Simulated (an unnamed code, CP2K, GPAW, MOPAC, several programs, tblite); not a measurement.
# ZrPbO3: cheap methods against density-functional theory, part 3 of 3

Aim: run ZrPbO3 through methods of unlike cost and see what each gets.

Several programs; a static lattice, no spin polarisation. The steps go on from the part before.

### Step 8. r2SCAN (plane waves, the unnamed code)

input.yaml

```yaml
crystal:
  lattice:
    - [4.1595315067, 0.0, 0.0]
    - [0.0, 4.1595315067, 0.0]
    - [0.0, 0.0, 4.1595315067]
  atoms:
    - { symbol: Zr, position: [0.0, 0.0, 0.0] }
    - { symbol: Pb, position: [0.5, 0.5, 0.5] }
    - { symbol: O, position: [0.5, 0.0, 0.0] }
    - { symbol: O, position: [0.0, 0.0, 0.5] }
    - { symbol: O, position: [0.0, 0.5, 0.0] }
kpoints:
  mp_grid: { grid: [6, 6, 6] }
  band_path:
    path:
      - [0.0, 0.0, 0.0]
      - [0.0, 0.5, 0.0]
      - [0.5, 0.5, 0.0]
      - [0.5, 0.5, 0.5]
      - [0.0, 0.5, 0.5]
      - [0.0, 0.0, 0.5]
    npoints: 1
hamiltonian:
  xc: r2scan
scf:
  occupations: { method: fixed }
  n_extra_bands: 5
output:
  forces: true
  stress: true
  eigenvalues: true
```

Run with:

```
$ dft run input.yaml --threads 2 --pin off --max-ram 3686MiB --backend cpu --events-out ev --progress --plain --runs-dir out
```

Output:

```text
Warning: RAYON_NUM_THREADS=2 ignored (pool sized by the plan → 2); use --threads N
scf.n_extra_bands = 5 over 22 filled bands (N_el = 44.0): the run solves 27 bands
Engine: dft, aarch64-unknown-linux-gnu
Pseudopotentials: kind: paw
Pseudopotential: Zr, paw, valence charge 12, recommended cutoff 500 eV (meta_gga), Zr.paw
Pseudopotential: Pb, paw, valence charge 14, recommended cutoff 500 eV (meta_gga), Pb.paw
Pseudopotential: O, paw, valence charge 6, recommended cutoff 500 eV (meta_gga), O.paw
Functional definition: r2SCAN
  parameter k0 = 0.174
  parameter k1 = 0.065
  parameter a1 = 4.9479
  exchange = r2scan_x(k0 = k0, k1 = k1, a1 = a1)
  correlation = r2scan_c
Crystal: 5 atoms, lattice volume = 71.967 Å³
Basis set: ecut = 500 eV, 1839 PW (Γ), exchange–correlation on 128×128×128 points (64 copies of the dense FFT grid, shifted against one another)
Bands: 27, of which v1, the nominal top of the filled ones, is band 22 counted from 1 (21 counted from 0)
Symmetry: 48 space group operations
Space group: Pm-3m (ITA 221), of the structure as read, at distance tolerance 4.2e-5 Å
k-points: 20 of 216
Non-local potential: Zr, projectors of the file, l = 0: 3, l = 1: 2, l = 2: 2, l = 3: 2
Non-local potential: Pb, projectors of the file, l = 0: 2, l = 1: 2, l = 2: 2, l = 3: 2
Non-local potential: O, projectors of the file, l = 0: 2, l = 1: 2, l = 2: 1
PAW form: soft (Blöchl's): semilocal exchange-correlation on the pseudo side does not see the compensation charge
PAW frozen core: Zr, regenerated for the run's functional (the file was generated under x = pbe(κ = 0.804, μ = 0.2195149727645171), c = pbe(β = 0.06672455060314922))
PAW frozen core: Pb, regenerated for the run's functional (the file was generated under x = pbe(κ = 0.804, μ = 0.2195149727645171), c = pbe(β = 0.06672455060314922))
PAW frozen core: O, regenerated for the run's functional (the file was generated under x = pbe(κ = 0.804, μ = 0.2195149727645171), c = pbe(β = 0.06672455060314922))
PAW one-centre angular grid: Zr, 590 points (default); XC on 160 Gauss nodes
PAW one-centre angular grid: Pb, 590 points (default); XC on 160 Gauss nodes
PAW one-centre angular grid: O, 302 points (default); XC on 160 Gauss nodes
Initial density: superposition of atomic densities (neutral atoms: chi_scale 0, normalization atom), corrected by the library's trained network
Initial wavefunctions: pseudopotential atomic-orbital guess
Functional: x = r2scan, c = r2scan; τ floored in thin density (d = 2e-4 eV/Å³)
SCF iter   1: F=—  HF=-17827.051140 eV  |F-HF|=—  |Δ(HF+E_count)|=         —  Δρ=1.17e-2  dr2=1.16e-1  dr2_τ=2.24e-1  ethr=1.77e-3  ⟨swp⟩=4.8  Hψ=1959  notcnv=0  defer=48
preconditioner: auto → Resta (q_TF=auto, 2.513 Å⁻¹)  ε∞=3.9  [insulator: Δε(μ)=3.020 eV  Ē_g=16.731 eV  n_scr=18 (ndim 8)  ℏωp=28.4 eV  f_vac=0.000  ε∞_Penn≈3.9]
SCF iter   2: F=—  HF=-17827.104114 eV  |F-HF|=—  |Δ(HF+E_count)|=   5.30e-2  Δρ=5.58e-3  dr2=9.60e-3  dr2_τ=4.20e-3  ethr=2.63e-4  ⟨swp⟩=2.1  Hψ=1078  notcnv=0  defer=50
SCF iter   3: F=—  HF=-17827.103482 eV  |F-HF|=—  |Δ(HF+E_count)|=   6.32e-4  Δρ=2.25e-3  dr2=2.51e-3  dr2_τ=2.21e-4  ethr=2.18e-5  ⟨swp⟩=2.1  Hψ=999  notcnv=0  defer=54
SCF iter   4: F=—  HF=-17827.103223 eV  |F-HF|=—  |Δ(HF+E_count)|=   2.59e-4  Δρ=4.64e-4  dr2=9.44e-5  dr2_τ=1.34e-5  ethr=5.70e-6  ⟨swp⟩=2.0  Hψ=766  notcnv=0  defer=54
SCF iter   5: F=—  HF=-17827.103247 eV  |F-HF|=—  |Δ(HF+E_count)|=   2.37e-5  Δρ=9.64e-5  dr2=7.16e-6  dr2_τ=6.94e-7  ethr=2.14e-7  ⟨swp⟩=3.0  Hψ=1039  notcnv=0  defer=29
SCF iter   6: F=—  HF=-17827.103248 eV  |F-HF|=—  |Δ(HF+E_count)|=   1.15e-6  Δρ=2.69e-5  dr2=5.13e-7  dr2_τ=5.60e-8  ethr=1.63e-8  ⟨swp⟩=2.0  Hψ=869  notcnv=0  defer=35
SCF iter   7: F=-17827.103248 eV  HF=-17827.103248 eV  |F-HF|=3.98e-8  |Δ(HF+E_count)|=   4.46e-9  Δρ=9.55e-6  dr2=6.71e-8  dr2_τ=2.59e-9  ethr=2.27e-10  ⟨swp⟩=10.0  Hψ=2528  notcnv=0
SCF 1 converged in 7 iterations: F = -17827.103248 eV  dr2 = 6.71e-8
NSCF: frozen V_eff on 6 k-points
SCF converged after 7 iterations
Free energy (F): -17827.103248 eV
Harris-Foulkes:  -17827.103248 eV  (|F-HF|=3.98e-8)
Internal energy: -17827.103248 eV  (E = F + TS)
E sigma→0 (E₀):  -17827.103248 eV
Fermi energy:    9.279609 eV
--- Per-component energies (eV) ---
  E_band       = -157.013382
  E_kinetic    = 1149.302539
  E_local      = -2513.424044  (includes V_loc(G=0)·N_el)
  E_nonlocal   = 567.438300
  E_hartree    = 899.316123
  E_xc         = -587.976539
  E_vxc        = -677.878692  (∫ρ·V_xc dr)
  E_paw        = -13878.169845  (= ΣΔE_a)
  E_vpaw       = -524.525861  (= ΣTr[D̂ρ^β])
  E_aug_tail   = 0.002861  (compensation charges beyond the density's cutoff)
  E_vtau       = 43.434287  (kinetic-family band-sum trace: ∫τ·v_τ [+ j·A + Jᵃ·Aᵃ] dr)
  E_ewald      = -3464.297581
  E_core_change = 0.704938  (= ΣΔE_core)
  E_smearing   = -0.000000  (= −TS)
  E_closure    = -0.000000  (closes the sum)
  Σ components = -17827.103248   (vs F -17827.103248, Δ=0.00e0)
--- Forces (eV/Å), atoms counted from 1 ---
  atom   1  Zr    -0.00000000     0.00000000     0.00000000
  atom   2  Pb     0.00000000     0.00000000     0.00000000
  atom   3  O      0.00000000    -0.00000000     0.00000000
  atom   4  O      0.00000000     0.00000000     0.00000000
  atom   5  O      0.00000000     0.00000000    -0.00000000
  max |Σ_I F_I| component: 6.66e-29 eV/Å
--- Stress (GPa, compression-positive) ---
        0.002906      -0.000000       0.000000
       -0.000000       0.002906       0.000000
       -0.000000       0.000000       0.002906
  P = ⅓ Tr σ = 0.0029 GPa (0.029 kbar)
--- Band table (eV; the first three rows and the last of 20) ---
[... 4 lines left out ...]
```

Run time: 4 s. Hardware: 2 threads of Arm Neoverse V1, shared host; peak memory 0.51 GiB.

Gap 2.85 eV; pressure 0.0 GPa.

An earlier relaxation at this level, not shown, gives 14.39 Å³ an atom.

Further single points at scaled volumes (its own cell, shape and fractional coordinates held; logs not shown):

| volume (Å³/atom) | energy (meV/atom, from the lowest) |
| --- | --- |
| 13.53 | 30.8 |
| 13.96 | 7.3 |
| 14.39 | 0.0 |
| 14.83 | 6.5 |
| 15.26 | 24.8 |

A third-order Birch-Murnaghan fit gives V₀ = 14.39 Å³ an atom and B₀ = 170 GPa, with shape and fractional coordinates held.

### Step 9. The ladder

Run the same way but not shown above: PM7, PBE/DZVP, PBE.

Gap and time are those of the single point on the reference cell; the volume comes from each method's relaxation, or else from its energy curve; the modulus is at fixed shape. Times are rough (shared host). GLLB-SC's gap includes its derivative discontinuity.

| method | kind | gap (eV) | volume (Å³/atom) | B₀ (GPa) | atoms computed | CPU time |
| --- | --- | --- | --- | --- | --- | --- |
| PM6 | semi-empirical | – | – | – | 40 | – |
| PM7 | semi-empirical | 8.25 | – | – | 40 | – |
| GFN1-xTB (tblite) | tight binding | 1.86 | 13.76 | 119 | 40 | – |
| GFN2-xTB (tblite) | tight binding | 1.01 | 13.39 | 58 | 40 | – |
| PBE/DZVP | small basis | 2.26 | 14.68 | 157 | 5 | – |
| PBE/SZV | small basis | 1.40 | 14.94 | 162 | 5 | – |
| coarse PBE | low cutoff and mesh | 2.25 | – | – | 5 | 1 s |
| GLLB-SC | model potential | 4.47 | – | – | 5 | – |
| PBE | plane waves | 2.39 | 14.67 | 156 | 5 | 3.2 s |
| r2SCAN | plane waves | 2.85 | 14.39 | 170 | 5 | 7.8 s |

### Step 10. What came out

What follows sums up all 3 parts.

```
                                               quantity                                                     value
                                                 r2SCAN                    gap 2.85 eV, 14.39 Å³/atom, B₀ 170 GPa
         gap: nearest and farthest of the other methods  PBE/DZVP, coarse PBE (about 0.59 eV off); PM7 (+5.40 eV)
      volume: nearest and farthest of the other methods             PBE/DZVP (+2.0 %), GFN2-xTB (tblite) (-7.0 %)
bulk modulus: nearest and farthest of the other methods                 PBE/SZV (-5 %), GFN2-xTB (tblite) (-66 %)
```

For the gap (full PBE left aside), PBE/DZVP, coarse PBE tie for nearest to r2SCAN; PM7 is farthest. For the volume, of the 4 methods compared (full PBE left aside), PBE/DZVP comes nearest to r2SCAN and GFN2-xTB (tblite) is farthest. For the bulk modulus, of the 4 methods compared (full PBE left aside), PBE/SZV comes nearest to r2SCAN and GFN2-xTB (tblite) is farthest. A minimal basis or a coarse cutoff and mesh shifts results by its own error, so closeness to r2SCAN can be chance. Cluster runs see only the k-points that fold onto the zone centre, so their gaps can miss the band edges. GLLB-SC is compared with its derivative discontinuity added. PM6 ended in an unphysical state and is left out of the comparison. No volume is given for PM7, coarse PBE, which can hide a larger miss. r2SCAN is a yardstick, not the truth: it usually gives gaps below the measured ones. Spin-orbit coupling is left out throughout.
